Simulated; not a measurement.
**GaF (triplet): PBE, BLYP, r2SCAN, B97M-V, PBE0, B3LYP over vertical spin and charge gaps, def2-QZVPP**

How well do these functionals follow the top wave-function level for GaF (triplet) over vertical spin and charge gaps?

Computed with an electronic-structure code, Gaussian basis. Level: def2-QZVPP, all electrons in the functionals.

To be run: PBE, BLYP, r2SCAN, B97M-V, PBE0, B3LYP, at charge 0, triplet; charge 0, singlet; charge 0, quintet; charge 1, doublet; charge 1, quartet.

10 further runs of the same task are left out: 10 set aside as unsound or not needed.

## 1. What is computed

The geometry is a PBE0/def2-TZVP stationary point (not a proven minimum). No spin-orbit coupling is included. The filled d shell of Ga may be among the frozen orbitals whatever the setting's name suggests; the logs give the count.

2 atoms, charge 0, spin multiplicity 3.

Atoms are counted from 1 here; the program's logs count them from 0.

Bond lengths: F1–Ga2 1.764 Å.

Geometry (Å):

```xyz
2
charge 0, multiplicity 3
F     0.00000    0.00000    0.00000
Ga    0.00000    0.00000    1.76370
```

No dispersion term is added; B97M-V holds VV10 nonlocal correlation. B3LYP takes the VWN-RPA correlation.

The geometry shown and the zero of energy belong to the point charge 0, triplet. The yardstick, RCCSD(T), and other wave-function levels (R restricted, U unrestricted, valence and pair active spaces) come from earlier runs.

## 2. PBE, charge 0, triplet

in.yaml reads:

```yaml
crystal:
  periodic: [false, false, false]
  atoms:
    - {symbol: F, position_ang: [0.000000, 0.000000, 0.000000]}
    - {symbol: Ga, position_ang: [0.000000, 0.000000, 1.763700]}
basis:
  gaussian: {orbitals: "def2-QZVPP.json"}
magnetization: {spin_polarized: true, initial_magnetization: 2}
hamiltonian: {xc: {name: PBE}}
output: {orbitals: {seedname: orbitals}}
```

The run is started by

```
$ dft run in.yaml --threads 1 --pin off --events-out ev --progress --plain --max-ram 2393MiB
```

Log (excerpt; [...] marks lines left out):

```text
Functional definition: PBE
  name "PBE"
  cite "Perdew, Burke & Ernzerhof, Phys. Rev. Lett. 77, 3865 (1996) doi:10.1103/PhysRevLett.77.3865"
  parent pbe
[...]
696 factors; their error is unknown
[...]
mean field -55084.61094845 eV, -2024.3221146651 hartree, gradient 4.1e-5 eV, S^2 2.001854; 4 other end points of the search recorded, 0 dependent functions left out
reference -55084.61098885 eV, -2024.3221161498 hartree; 21, 19 occupied and 125, 127 virtual orbitals, 696 factors
Total energy: -55084.61098885 eV, -2024.3221161498 hartree
```

Wall time 14 s (1 thread of Arm Neoverse N1, shared host).

From the report: ⟨S²⟩ of the determinant 2.002 (pure triplet: 2.00).

## 3. PBE, charge 0, singlet

in.yaml, as its differences from that of step 2:

```diff
@@ -7,3 +7,2 @@
   gaussian: {orbitals: "def2-QZVPP.json"}
-magnetization: {spin_polarized: true, initial_magnetization: 2}
 hamiltonian: {xc: {name: PBE}}
```

Same command.

Log (excerpt; [...] marks lines left out):

```text
Functional definition: PBE
  name "PBE"
  cite "Perdew, Burke & Ernzerhof, Phys. Rev. Lett. 77, 3865 (1996) doi:10.1103/PhysRevLett.77.3865"
  parent pbe
[...]
696 factors; their error is unknown
[...]
mean field -55088.57735535 eV, -2024.4678774301 hartree, gradient 4.3e-5 eV, S^2 0.000000; 0 other end points of the search recorded, 0 dependent functions left out
reference -55088.57738618 eV, -2024.4678785633 hartree; 20, 20 occupied and 126, 126 virtual orbitals, 696 factors
Total energy: -55088.57738618 eV, -2024.4678785633 hartree
```

It took 2.2 s on 1 thread of Arm Neoverse N1, shared host.

From charge 0, triplet: -91.5 kcal/mol.

## 4. PBE, charge 0, quintet

in.yaml, as its differences from that of step 3:

```diff
@@ -7,2 +7,3 @@
   gaussian: {orbitals: "def2-QZVPP.json"}
+magnetization: {spin_polarized: true, initial_magnetization: 4}
 hamiltonian: {xc: {name: PBE}}
```

Same command.

Log (excerpt; [...] marks lines left out):

```text
Functional definition: PBE
  name "PBE"
  cite "Perdew, Burke & Ernzerhof, Phys. Rev. Lett. 77, 3865 (1996) doi:10.1103/PhysRevLett.77.3865"
  parent pbe
[...]
696 factors; their error is unknown
[...]
mean field -55076.62921877 eV, -2024.0287915098 hartree, gradient 1.2e-5 eV, S^2 6.002754; 3 other end points of the search recorded, 0 dependent functions left out
reference -55076.62925714 eV, -2024.0287929197 hartree; 22, 18 occupied and 124, 128 virtual orbitals, 696 factors
Total energy: -55076.62925714 eV, -2024.0287929197 hartree
```

Wall time 8.5 s (1 thread of Arm Neoverse N1, shared host); peak memory 0.25 GiB.

From the report: ⟨S²⟩ of the determinant 6.003 (pure quintet: 6.00).

From charge 0, triplet: +184.1 kcal/mol.

## 5. PBE, charge 1, doublet

in.yaml, as its differences from that of step 4:

```diff
@@ -7,3 +7,4 @@
   gaussian: {orbitals: "def2-QZVPP.json"}
-magnetization: {spin_polarized: true, initial_magnetization: 4}
+total_charge: 1
+magnetization: {spin_polarized: true, initial_magnetization: 1}
 hamiltonian: {xc: {name: PBE}}
```

The command is unchanged.

Log (excerpt; [...] marks lines left out):

```text
Functional definition: PBE
  name "PBE"
  cite "Perdew, Burke & Ernzerhof, Phys. Rev. Lett. 77, 3865 (1996) doi:10.1103/PhysRevLett.77.3865"
  parent pbe
[...]
696 factors; their error is unknown
[...]
mean field -55078.17384133 eV, -2024.0855553418 hartree, gradient 2.2e-5 eV, S^2 0.752117; 0 other end points of the search recorded, 0 dependent functions left out
reference -55078.17387498 eV, -2024.0855565782 hartree; 20, 19 occupied and 126, 127 virtual orbitals, 696 factors
Total energy: -55078.17387498 eV, -2024.0855565782 hartree
```

Wall time 4.7 s (1 thread of Arm Neoverse N1, shared host).

From the report: ⟨S²⟩ of the determinant 0.752 (pure doublet: 0.75).

From charge 0, triplet: +148.4 kcal/mol.

## 6. PBE, charge 1, quartet

in.yaml, as its differences from that of step 5:

```diff
@@ -8,3 +8,3 @@
 total_charge: 1
-magnetization: {spin_polarized: true, initial_magnetization: 1}
+magnetization: {spin_polarized: true, initial_magnetization: 3}
 hamiltonian: {xc: {name: PBE}}
```

Launched as before.

Log (excerpt; [...] marks lines left out):

```text
Functional definition: PBE
  name "PBE"
  cite "Perdew, Burke & Ernzerhof, Phys. Rev. Lett. 77, 3865 (1996) doi:10.1103/PhysRevLett.77.3865"
  parent pbe
[...]
696 factors; their error is unknown
[...]
mean field -55070.15790134 eV, -2023.7909749807 hartree, gradient 7.3e-6 eV, S^2 3.752471; 9 other end points of the search recorded, 0 dependent functions left out
reference -55070.15794878 eV, -2023.7909767239 hartree; 21, 18 occupied and 125, 128 virtual orbitals, 696 factors
Total energy: -55070.15794878 eV, -2023.7909767239 hartree
```

It took 22 s on 1 thread of Arm Neoverse N1, shared host; peak memory 0.25 GiB.

From the report: ⟨S²⟩ of the determinant 3.752 (pure quartet: 3.75).

From charge 0, triplet: +333.3 kcal/mol.

## 7. BLYP, charge 0, triplet

in.yaml reads:

```yaml
crystal:
  periodic: [false, false, false]
  atoms:
    - {symbol: F, position_ang: [0.000000, 0.000000, 0.000000]}
    - {symbol: Ga, position_ang: [0.000000, 0.000000, 1.763700]}
basis:
  gaussian: {orbitals: "def2-QZVPP.json"}
magnetization: {spin_polarized: true, initial_magnetization: 2}
hamiltonian: {xc: {name: BLYP}}
```

The command is unchanged.

Log (excerpt; [...] marks lines left out):

```text
Functional definition: BLYP
  name "BLYP"
  cite "Becke, Phys. Rev. A 38, 3098 (1988) doi:10.1103/PhysRevA.38.3098"
  cite "Lee, Yang & Parr, Phys. Rev. B 37, 785 (1988) doi:10.1103/PhysRevB.37.785"
[...]
696 factors; their error is unknown
[...]
mean field -55096.95672699 eV, -2024.7758136583 hartree, gradient 1.6e-5 eV, S^2 2.001475; 7 other end points of the search recorded, 0 dependent functions left out
reference -55096.95697452 eV, -2024.7758227549 hartree; 21, 19 occupied and 125, 127 virtual orbitals, 696 factors
Total energy: -55096.95697452 eV, -2024.7758227549 hartree
```

Wall time 17 s (1 thread of Arm Neoverse N1, shared host).

From the report: ⟨S²⟩ of the determinant 2.001 (pure triplet: 2.00).

## 8. BLYP, charge 0, singlet

in.yaml, as its differences from that of step 7:

```diff
@@ -7,3 +7,2 @@
   gaussian: {orbitals: "def2-QZVPP.json"}
-magnetization: {spin_polarized: true, initial_magnetization: 2}
 hamiltonian: {xc: {name: BLYP}}
```

The command is unchanged.

Log (excerpt; [...] marks lines left out):

```text
Functional definition: BLYP
  name "BLYP"
  cite "Becke, Phys. Rev. A 38, 3098 (1988) doi:10.1103/PhysRevA.38.3098"
  cite "Lee, Yang & Parr, Phys. Rev. B 37, 785 (1988) doi:10.1103/PhysRevB.37.785"
[...]
696 factors; their error is unknown
[...]
mean field -55101.14825324 eV, -2024.9298494069 hartree, gradient 5.1e-5 eV, S^2 0.000000; 0 other end points of the search recorded, 0 dependent functions left out
reference -55101.14848782 eV, -2024.9298580274 hartree; 20, 20 occupied and 126, 126 virtual orbitals, 696 factors
Total energy: -55101.14848782 eV, -2024.9298580274 hartree
```

It took 2.8 s on 1 thread of Arm Neoverse N1, shared host.

From charge 0, triplet: -96.7 kcal/mol.

## 9. BLYP, charge 0, quintet

in.yaml, as its differences from that of step 8:

```diff
@@ -7,2 +7,3 @@
   gaussian: {orbitals: "def2-QZVPP.json"}
+magnetization: {spin_polarized: true, initial_magnetization: 4}
 hamiltonian: {xc: {name: BLYP}}
```

The command is unchanged.

Log (excerpt; [...] marks lines left out):

```text
Functional definition: BLYP
  name "BLYP"
  cite "Becke, Phys. Rev. A 38, 3098 (1988) doi:10.1103/PhysRevA.38.3098"
  cite "Lee, Yang & Parr, Phys. Rev. B 37, 785 (1988) doi:10.1103/PhysRevB.37.785"
[...]
696 factors; their error is unknown
[...]
mean field -55088.76108833 eV, -2024.4746294929 hartree, gradient 9.8e-6 eV, S^2 6.002363; 6 other end points of the search recorded, 0 dependent functions left out
reference -55088.76133475 eV, -2024.4746385486 hartree; 22, 18 occupied and 124, 128 virtual orbitals, 696 factors
Total energy: -55088.76133475 eV, -2024.4746385486 hartree
```

It took 17 s on 1 thread of Arm Neoverse N1, shared host; peak memory 0.25 GiB.

From the report: ⟨S²⟩ of the determinant 6.002 (pure quintet: 6.00).

From charge 0, triplet: +189.0 kcal/mol.

## 10. BLYP, charge 1, doublet

in.yaml, as its differences from that of step 9:

```diff
@@ -7,3 +7,4 @@
   gaussian: {orbitals: "def2-QZVPP.json"}
-magnetization: {spin_polarized: true, initial_magnetization: 4}
+total_charge: 1
+magnetization: {spin_polarized: true, initial_magnetization: 1}
 hamiltonian: {xc: {name: BLYP}}
```

Launched as before.

Log (excerpt; [...] marks lines left out):

```text
Functional definition: BLYP
  name "BLYP"
  cite "Becke, Phys. Rev. A 38, 3098 (1988) doi:10.1103/PhysRevA.38.3098"
  cite "Lee, Yang & Parr, Phys. Rev. B 37, 785 (1988) doi:10.1103/PhysRevB.37.785"
[...]
696 factors; their error is unknown
[...]
mean field -55090.70180873 eV, -2024.5459496519 hartree, gradient 7.5e-5 eV, S^2 0.751827; 0 other end points of the search recorded, 0 dependent functions left out
reference -55090.70204406 eV, -2024.5459583000 hartree; 20, 19 occupied and 126, 127 virtual orbitals, 696 factors
Total energy: -55090.70204406 eV, -2024.5459583000 hartree
```

It took 5.5 s on 1 thread of Arm Neoverse N1, shared host.

From the report: ⟨S²⟩ of the determinant 0.752 (pure doublet: 0.75).

From charge 0, triplet: +144.2 kcal/mol.

## 11. BLYP, charge 1, quartet

in.yaml, as its differences from that of step 10:

```diff
@@ -8,3 +8,3 @@
 total_charge: 1
-magnetization: {spin_polarized: true, initial_magnetization: 1}
+magnetization: {spin_polarized: true, initial_magnetization: 3}
 hamiltonian: {xc: {name: BLYP}}
```

The command is unchanged.

Log (excerpt; [...] marks lines left out):

```text
Functional definition: BLYP
  name "BLYP"
  cite "Becke, Phys. Rev. A 38, 3098 (1988) doi:10.1103/PhysRevA.38.3098"
  cite "Lee, Yang & Parr, Phys. Rev. B 37, 785 (1988) doi:10.1103/PhysRevB.37.785"
[...]
696 factors; their error is unknown
[...]
mean field -55082.52816218 eV, -2024.2455736814 hartree, gradient 6.9e-6 eV, S^2 3.752181; 10 other end points of the search recorded, 0 dependent functions left out
reference -55082.52842737 eV, -2024.2455834271 hartree; 21, 18 occupied and 125, 128 virtual orbitals, 696 factors
Total energy: -55082.52842737 eV, -2024.2455834271 hartree
```

Run time: 23 s. Hardware: 1 thread of Arm Neoverse N1, shared host; peak memory 0.25 GiB.

From the report: ⟨S²⟩ of the determinant 3.752 (pure quartet: 3.75).

From charge 0, triplet: +332.7 kcal/mol.

## 12. r2SCAN, charge 0, triplet

in.yaml reads:

```yaml
crystal:
  periodic: [false, false, false]
  atoms:
    - {symbol: F, position_ang: [0.000000, 0.000000, 0.000000]}
    - {symbol: Ga, position_ang: [0.000000, 0.000000, 1.763700]}
basis:
  gaussian: {orbitals: "def2-QZVPP.json"}
magnetization: {spin_polarized: true, initial_magnetization: 2}
hamiltonian: {xc: {name: r2SCAN}}
```

Launched as before.

Log (excerpt; [...] marks lines left out):

```text
Functional definition: r2SCAN
  name "r2SCAN"
  cite "Furness, Kaplan, Ning, Perdew & Sun, J. Phys. Chem. Lett. 11, 8208 (2020) doi:10.1021/acs.jpclett.0c02405"
  cite "Furness, Kaplan, Ning, Perdew & Sun, J. Phys. Chem. Lett. 11, 9248 (2020) doi:10.1021/acs.jpclett.0c03077"
  parent r2scan
[...]
696 factors; their error is unknown
[...]
mean field -55093.63766596 eV, -2024.6538404153 hartree, gradient 1.0e-5 eV, S^2 2.003556; 1 other end points of the search recorded, 0 dependent functions left out
reference -55093.63768498 eV, -2024.6538411140 hartree; 21, 19 occupied and 125, 127 virtual orbitals, 696 factors
Total energy: -55093.63768498 eV, -2024.6538411140 hartree
```

Run time: 16 s. Hardware: 1 thread of Arm Neoverse N1, shared host.

From the report: ⟨S²⟩ of the determinant 2.004 (pure triplet: 2.00).

## 13. r2SCAN, charge 0, singlet

in.yaml, as its differences from that of step 12:

```diff
@@ -7,3 +7,2 @@
   gaussian: {orbitals: "def2-QZVPP.json"}
-magnetization: {spin_polarized: true, initial_magnetization: 2}
 hamiltonian: {xc: {name: r2SCAN}}
```

The command is unchanged.

Log (excerpt; [...] marks lines left out):

```text
Functional definition: r2SCAN
  name "r2SCAN"
  cite "Furness, Kaplan, Ning, Perdew & Sun, J. Phys. Chem. Lett. 11, 8208 (2020) doi:10.1021/acs.jpclett.0c02405"
  cite "Furness, Kaplan, Ning, Perdew & Sun, J. Phys. Chem. Lett. 11, 9248 (2020) doi:10.1021/acs.jpclett.0c03077"
  parent r2scan
[...]
696 factors; their error is unknown
[...]
mean field -55097.38110648 eV, -2024.7914093168 hartree, gradient 6.9e-5 eV, S^2 0.000000; 0 other end points of the search recorded, 0 dependent functions left out
reference -55097.38111599 eV, -2024.7914096664 hartree; 20, 20 occupied and 126, 126 virtual orbitals, 696 factors
Total energy: -55097.38111599 eV, -2024.7914096664 hartree
```

It took 5 s on 1 thread of Arm Neoverse N1, shared host.

From charge 0, triplet: -86.3 kcal/mol.

## 14. r2SCAN, charge 0, quintet

in.yaml, as its differences from that of step 13:

```diff
@@ -7,2 +7,3 @@
   gaussian: {orbitals: "def2-QZVPP.json"}
+magnetization: {spin_polarized: true, initial_magnetization: 4}
 hamiltonian: {xc: {name: r2SCAN}}
```

Launched as before.

Log (excerpt; [...] marks lines left out):

```text
Functional definition: r2SCAN
  name "r2SCAN"
  cite "Furness, Kaplan, Ning, Perdew & Sun, J. Phys. Chem. Lett. 11, 8208 (2020) doi:10.1021/acs.jpclett.0c02405"
  cite "Furness, Kaplan, Ning, Perdew & Sun, J. Phys. Chem. Lett. 11, 9248 (2020) doi:10.1021/acs.jpclett.0c03077"
  parent r2scan
[...]
696 factors; their error is unknown
[...]
mean field -55086.13967115 eV, -2024.3782941884 hartree, gradient 2.4e-5 eV, S^2 6.005340; 1 other end points of the search recorded, 0 dependent functions left out
reference -55086.13968889 eV, -2024.3782948402 hartree; 22, 18 occupied and 124, 128 virtual orbitals, 696 factors
Total energy: -55086.13968889 eV, -2024.3782948402 hartree
```

Wall time 14 s (1 thread of Arm Neoverse N1, shared host).

From the report: ⟨S²⟩ of the determinant 6.005 (pure quintet: 6.00).

From charge 0, triplet: +172.9 kcal/mol.

## 15. r2SCAN, charge 1, doublet

in.yaml, as its differences from that of step 14:

```diff
@@ -7,3 +7,4 @@
   gaussian: {orbitals: "def2-QZVPP.json"}
-magnetization: {spin_polarized: true, initial_magnetization: 4}
+total_charge: 1
+magnetization: {spin_polarized: true, initial_magnetization: 1}
 hamiltonian: {xc: {name: r2SCAN}}
```

Same command.

Log (excerpt; [...] marks lines left out):

```text
Functional definition: r2SCAN
  name "r2SCAN"
  cite "Furness, Kaplan, Ning, Perdew & Sun, J. Phys. Chem. Lett. 11, 8208 (2020) doi:10.1021/acs.jpclett.0c02405"
  cite "Furness, Kaplan, Ning, Perdew & Sun, J. Phys. Chem. Lett. 11, 9248 (2020) doi:10.1021/acs.jpclett.0c03077"
  parent r2scan
[...]
696 factors; their error is unknown
[...]
mean field -55087.00635851 eV, -2024.4101443612 hartree, gradient 3.8e-5 eV, S^2 0.754823; 0 other end points of the search recorded, 0 dependent functions left out
reference -55087.00636891 eV, -2024.4101447433 hartree; 20, 19 occupied and 126, 127 virtual orbitals, 696 factors
Total energy: -55087.00636891 eV, -2024.4101447433 hartree
```

It took 11 s on 1 thread of Arm Neoverse N1, shared host.

From the report: ⟨S²⟩ of the determinant 0.755 (pure doublet: 0.75).

From charge 0, triplet: +152.9 kcal/mol.

## 16. r2SCAN, charge 1, quartet

in.yaml, as its differences from that of step 15:

```diff
@@ -8,3 +8,3 @@
 total_charge: 1
-magnetization: {spin_polarized: true, initial_magnetization: 1}
+magnetization: {spin_polarized: true, initial_magnetization: 3}
 hamiltonian: {xc: {name: r2SCAN}}
```

The command is unchanged.

Log (excerpt; [...] marks lines left out):

```text
Functional definition: r2SCAN
  name "r2SCAN"
  cite "Furness, Kaplan, Ning, Perdew & Sun, J. Phys. Chem. Lett. 11, 8208 (2020) doi:10.1021/acs.jpclett.0c02405"
  cite "Furness, Kaplan, Ning, Perdew & Sun, J. Phys. Chem. Lett. 11, 9248 (2020) doi:10.1021/acs.jpclett.0c03077"
  parent r2scan
[...]
696 factors; their error is unknown
[...]
mean field -55079.50676452 eV, -2024.1345393657 hartree, gradient 1.9e-5 eV, S^2 3.754757; 7 other end points of the search recorded, 0 dependent functions left out
reference -55079.50678320 eV, -2024.1345400519 hartree; 21, 18 occupied and 125, 128 virtual orbitals, 696 factors
Total energy: -55079.50678320 eV, -2024.1345400519 hartree
```

Wall time 59 s (1 thread of Arm Neoverse N1, shared host); peak memory 0.29 GiB.

From the report: ⟨S²⟩ of the determinant 3.755 (pure quartet: 3.75).

From charge 0, triplet: +325.9 kcal/mol.

## 17. B97M-V, charge 0, triplet

in.yaml reads:

```yaml
crystal:
  periodic: [false, false, false]
  atoms:
    - {symbol: F, position_ang: [0.000000, 0.000000, 0.000000]}
    - {symbol: Ga, position_ang: [0.000000, 0.000000, 1.763700]}
basis:
  gaussian: {orbitals: "def2-QZVPP.json"}
magnetization: {spin_polarized: true, initial_magnetization: 2}
hamiltonian: {xc: {name: B97M-V}}
```

The command is unchanged.

Log (excerpt; [...] marks lines left out):

```text
Functional definition: B97M-V
  name "B97M-V"
  cite "Mardirossian & Head-Gordon, J. Chem. Phys. 142, 074111 (2015) doi:10.1063/1.4907719"
  cite "Becke, J. Chem. Phys. 107, 8554 (1997) doi:10.1063/1.475007"
  cite "Vydrov & Van Voorhis, J. Chem. Phys. 133, 244103 (2010) doi:10.1063/1.3521275"
  # Of w^i u^j: cxij and so on, Table III.
[...]
  gx(w, u) = cx00 + cx01*u + cx02*u^2 + (cx10 + cx11*u)*w
[...]
  gos(w, u) = cos00 + cos01*u + cos03*u^3 + cos10*w + cos32*w^3*u^2
[...]
      + integral(e_c_pw_mod_opposite_spin*gos(b97_w_opposite, b97_u_opposite)) + vv10(b, c)
696 factors; their error is unknown
[...]
mean field -55083.60820303 eV, -2024.2852644507 hartree, gradient 2.7e-5 eV, S^2 2.001946; 1 other end points of the search recorded, 0 dependent functions left out
reference -55083.60826194 eV, -2024.2852666156 hartree; 21, 19 occupied and 125, 127 virtual orbitals, 696 factors
Total energy: -55083.60826194 eV, -2024.2852666156 hartree
```

Wall time 21 s (1 thread of Arm Neoverse N1, shared host); peak memory 0.28 GiB.

From the report: ⟨S²⟩ of the determinant 2.002 (pure triplet: 2.00).

## 18. B97M-V, charge 0, singlet

in.yaml, as its differences from that of step 17:

```diff
@@ -7,3 +7,2 @@
   gaussian: {orbitals: "def2-QZVPP.json"}
-magnetization: {spin_polarized: true, initial_magnetization: 2}
 hamiltonian: {xc: {name: B97M-V}}
```

The command is unchanged.

Log (excerpt; [...] marks lines left out):

```text
Functional definition: B97M-V
  name "B97M-V"
  cite "Mardirossian & Head-Gordon, J. Chem. Phys. 142, 074111 (2015) doi:10.1063/1.4907719"
  cite "Becke, J. Chem. Phys. 107, 8554 (1997) doi:10.1063/1.475007"
  cite "Vydrov & Van Voorhis, J. Chem. Phys. 133, 244103 (2010) doi:10.1063/1.3521275"
  # Of w^i u^j: cxij and so on, Table III.
[...]
  gx(w, u) = cx00 + cx01*u + cx02*u^2 + (cx10 + cx11*u)*w
[...]
  gos(w, u) = cos00 + cos01*u + cos03*u^3 + cos10*w + cos32*w^3*u^2
[...]
      + integral(e_c_pw_mod_opposite_spin*gos(b97_w_opposite, b97_u_opposite)) + vv10(b, c)
696 factors; their error is unknown
[...]
mean field -55087.71182212 eV, -2024.4360696708 hartree, gradient 4.1e-5 eV, S^2 0.000000; 0 other end points of the search recorded, 0 dependent functions left out
reference -55087.71186622 eV, -2024.4360712914 hartree; 20, 20 occupied and 126, 126 virtual orbitals, 696 factors
Total energy: -55087.71186622 eV, -2024.4360712914 hartree
```

Wall time 8.5 s (1 thread of Arm Neoverse N1, shared host).

From charge 0, triplet: -94.6 kcal/mol.

## 19. B97M-V, charge 0, quintet

in.yaml, as its differences from that of step 18:

```diff
@@ -7,2 +7,3 @@
   gaussian: {orbitals: "def2-QZVPP.json"}
+magnetization: {spin_polarized: true, initial_magnetization: 4}
 hamiltonian: {xc: {name: B97M-V}}
```

Same command.

Log (excerpt; [...] marks lines left out):

```text
Functional definition: B97M-V
  name "B97M-V"
  cite "Mardirossian & Head-Gordon, J. Chem. Phys. 142, 074111 (2015) doi:10.1063/1.4907719"
  cite "Becke, J. Chem. Phys. 107, 8554 (1997) doi:10.1063/1.475007"
  cite "Vydrov & Van Voorhis, J. Chem. Phys. 133, 244103 (2010) doi:10.1063/1.3521275"
  # Of w^i u^j: cxij and so on, Table III.
[...]
  gx(w, u) = cx00 + cx01*u + cx02*u^2 + (cx10 + cx11*u)*w
[...]
  gos(w, u) = cos00 + cos01*u + cos03*u^3 + cos10*w + cos32*w^3*u^2
[...]
      + integral(e_c_pw_mod_opposite_spin*gos(b97_w_opposite, b97_u_opposite)) + vv10(b, c)
696 factors; their error is unknown
[...]
mean field -55075.81916254 eV, -2023.9990224921 hartree, gradient 2.7e-5 eV, S^2 6.004140; 1 other end points of the search recorded, 0 dependent functions left out
reference -55075.81921759 eV, -2023.9990245153 hartree; 22, 18 occupied and 124, 128 virtual orbitals, 696 factors
Total energy: -55075.81921759 eV, -2023.9990245153 hartree
```

It took 20 s on 1 thread of Arm Neoverse N1, shared host; peak memory 0.3 GiB.

From the report: ⟨S²⟩ of the determinant 6.004 (pure quintet: 6.00).

From charge 0, triplet: +179.6 kcal/mol.

[end of part 1 of 2]
